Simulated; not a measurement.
# NaCl (Fm-3m): equation of state with a fit, by script

Aim: an equation of state with a fit, for NaCl (Fm-3m), run from a script.

The COD entry's cell or inner coordinates are ideal or old and differ from later refinements, so a difference from it is no clean test against experiment.

Program: an electronic-structure code, driven from Python. Level of theory: DFT PBEsol, plane waves, PAW. These are calculated values, not measurements.

**1. Starting point**

Symmetry: Fm-3m, No. 225, cubic system. Conventional cell: a = 5.620 Å, b = 5.620 Å, c = 5.620 Å, α = 90.00°, β = 90.00°, γ = 90.00°. Na (site symmetry m-3m) has 6 Cl at 2.81 Å as nearest neighbours. Cl (site symmetry m-3m) is surrounded by 6 Na at 2.81 Å.

The script holds or builds the structure itself.

**2. The code**

eos_nacl.py reads:

```python
'''Equation of state of NaCl.'''

import warnings

import dft as az
import numpy as np

FUNCTIONAL = 'pbesol'
SMEARING = 'Fixed'
TOLERANCE = 1e-07
ECUT = 500
KGRID = (6, 6, 6)

VECTORS = np.array([
    [0.0, 2.81, 2.81],
    [2.81, 0.0, 2.81],
    [2.81, 2.81, 0.0],
])
SITES = [
    ('Na', [0.0, 0.0, 0.0]),
    ('Cl', [0.5, 0.5, 0.5]),
]


def build(cell):
    crystal = az.Crystal(lattice=az.Lattice.of(cell))
    for symbol, position in SITES:
        crystal = crystal.atom(symbol, position)
    return crystal

warnings.simplefilter('ignore', az.DeckWarning)

# scale the volume, keep shape and fractions
volumes, energies = [], []
for scale in np.linspace(0.9, 1.1, 9):
    cell = VECTORS * scale ** (1 / 3)
    calculation = (
        build(cell).calculation()
        .functional(FUNCTIONAL)
        .occupations(SMEARING)  # no smearing
        .scf(tolerance=TOLERANCE)
        .basis(ECUT)
        .kpoints(*KGRID)
    )
    data = calculation.run(threads=1).report
    volumes.append(abs(np.linalg.det(cell)) / len(SITES))
    energies.append(data['free_energy_ev'] / len(SITES))
    print(f'V = {volumes[-1]:8.4f} A^3/atom  F = {energies[-1]:.5f} eV/atom')

# third-order Birch-Murnaghan: a cubic in V^(-2/3)
x = np.array(volumes) ** (-2 / 3)
poly = np.polynomial.Polynomial.fit(x, energies, 3).convert()
roots = poly.deriv().roots()
x0 = min((r.real for r in roots if abs(r.imag) < 1e-9 and poly.deriv(2)(r.real) > 0), key=lambda r: abs(r - x.mean()))
v0 = x0 ** -1.5
b0 = 4 / 9 * poly.deriv(2)(x0) * v0 ** (-7 / 3) * 160.21766
b1 = 4 + 2 / 3 * x0 * poly.deriv(3)(x0) / poly.deriv(2)(x0)
print(f'V0 = {v0:.4f} A^3/atom, B0 = {b0:.1f} GPa, dB/dP = {b1:.2f}')
```

**3. The input behind the calls**

The engine receives this input (first run):

```yaml
crystal:
  lattice:
    - [0.0, 2.7130251707418194, 2.7130251707418194]
    - [2.7130251707418194, 0.0, 2.7130251707418194]
    - [2.7130251707418194, 2.7130251707418194, 0.0]
  atoms:
    - { symbol: Na, position: [0.0, 0.0, 0.0] }
    - { symbol: Cl, position: [0.5, 0.5, 0.5] }
basis:
  ecutwfc: 500.0
kpoints:
  mp_grid:
    grid: [6, 6, 6]
hamiltonian:
  xc: pbesol
scf:
  convergence:
    dr2_threshold: 1.0e-07
  occupations:
    method: fixed
```

**4. Launch**

Command:

```sh
> python eos_nacl.py
```

The log of the run:

```text
V =  19.9692 A^3/atom  F = -1270.12575 eV/atom
V =  20.5239 A^3/atom  F = -1270.13467 eV/atom
V =  21.0786 A^3/atom  F = -1270.14028 eV/atom
V =  21.6333 A^3/atom  F = -1270.14304 eV/atom
V =  22.1880 A^3/atom  F = -1270.14333 eV/atom
V =  22.7427 A^3/atom  F = -1270.14147 eV/atom
V =  23.2974 A^3/atom  F = -1270.13776 eV/atom
V =  23.8521 A^3/atom  F = -1270.13244 eV/atom
V =  24.4068 A^3/atom  F = -1270.12573 eV/atom
V0 = 21.9765 A^3/atom, B0 = 25.8 GPa, dB/dP = 4.70
```

Wall time 5.5 s (1 thread of Arm Neoverse V1, shared host); peak memory 0.33 GiB.

**5. What changed from run to run**

The engine's inputs for some of the other runs:

Run 3, against run 1:

```diff
@@ -3,3 +3,3 @@
-    - [0.0, 2.7130251707418194, 2.7130251707418194]
-    - [2.7130251707418194, 0.0, 2.7130251707418194]
-    - [2.7130251707418194, 2.7130251707418194, 0.0]
+    - [0.0, 2.7623636787012793, 2.7623636787012793]
+    - [2.7623636787012793, 0.0, 2.7623636787012793]
+    - [2.7623636787012793, 2.7623636787012793, 0.0]
```

Run 4, against run 1:

```diff
@@ -3,3 +3,3 @@
-    - [0.0, 2.7130251707418194, 2.7130251707418194]
-    - [2.7130251707418194, 0.0, 2.7130251707418194]
-    - [2.7130251707418194, 2.7130251707418194, 0.0]
+    - [0.0, 2.7863854381664885, 2.7863854381664885]
+    - [2.7863854381664885, 0.0, 2.7863854381664885]
+    - [2.7863854381664885, 2.7863854381664885, 0.0]
```

Run 7, against run 1:

```diff
@@ -3,3 +3,3 @@
-    - [0.0, 2.7130251707418194, 2.7130251707418194]
-    - [2.7130251707418194, 0.0, 2.7130251707418194]
-    - [2.7130251707418194, 2.7130251707418194, 0.0]
+    - [0.0, 2.8560737626497383, 2.8560737626497383]
+    - [2.8560737626497383, 0.0, 2.8560737626497383]
+    - [2.8560737626497383, 2.8560737626497383, 0.0]
```

Lines on the test bed's own set-up are left out of the output.

**6. Run by run**

The 9 runs, in the order started:

```csv
run,volume (Å³/atom),energy from run 5 (meV/atom),gap on the mesh (eV),SCF cycles,CPU time (s)
1,19.969,17.58,5.40,7,0.56
2,20.524,8.66,5.28,6,0.39
3,21.079,3.04,5.17,6,0.4
4,21.633,0.28,5.07,6,0.4
5,22.188,0.00,4.97,7,0.43
6,22.743,1.86,4.89,7,0.44
7,23.297,5.57,4.80,7,0.52
8,23.852,10.89,4.72,7,0.53
9,24.407,17.60,4.65,7,0.53
```

**7. Results**

| quantity | value |
| --- | --- |
| runs compared | 9 |
| range of energy | 17.60 meV/atom |
| lowest point, volume (Å³/atom) | 22.188 |
| equilibrium volume (fit) | 21.98 Å³/atom |
| bulk modulus (fit) | 26 GPa |

What this shows: A third-order Birch-Murnaghan fit through the 9 points has its minimum at 21.98 Å³ an atom, 1.0 % below the typed cell, with a bulk modulus of 26 GPa and dB/dP = 4.7. From that minimum the energy rises by 17.7 meV an atom on the compressed side and 17.8 meV on the expanded side. Of the deposited cell: the entry's cell lengths or inner coordinates differ somewhat from later room-temperature determinations.
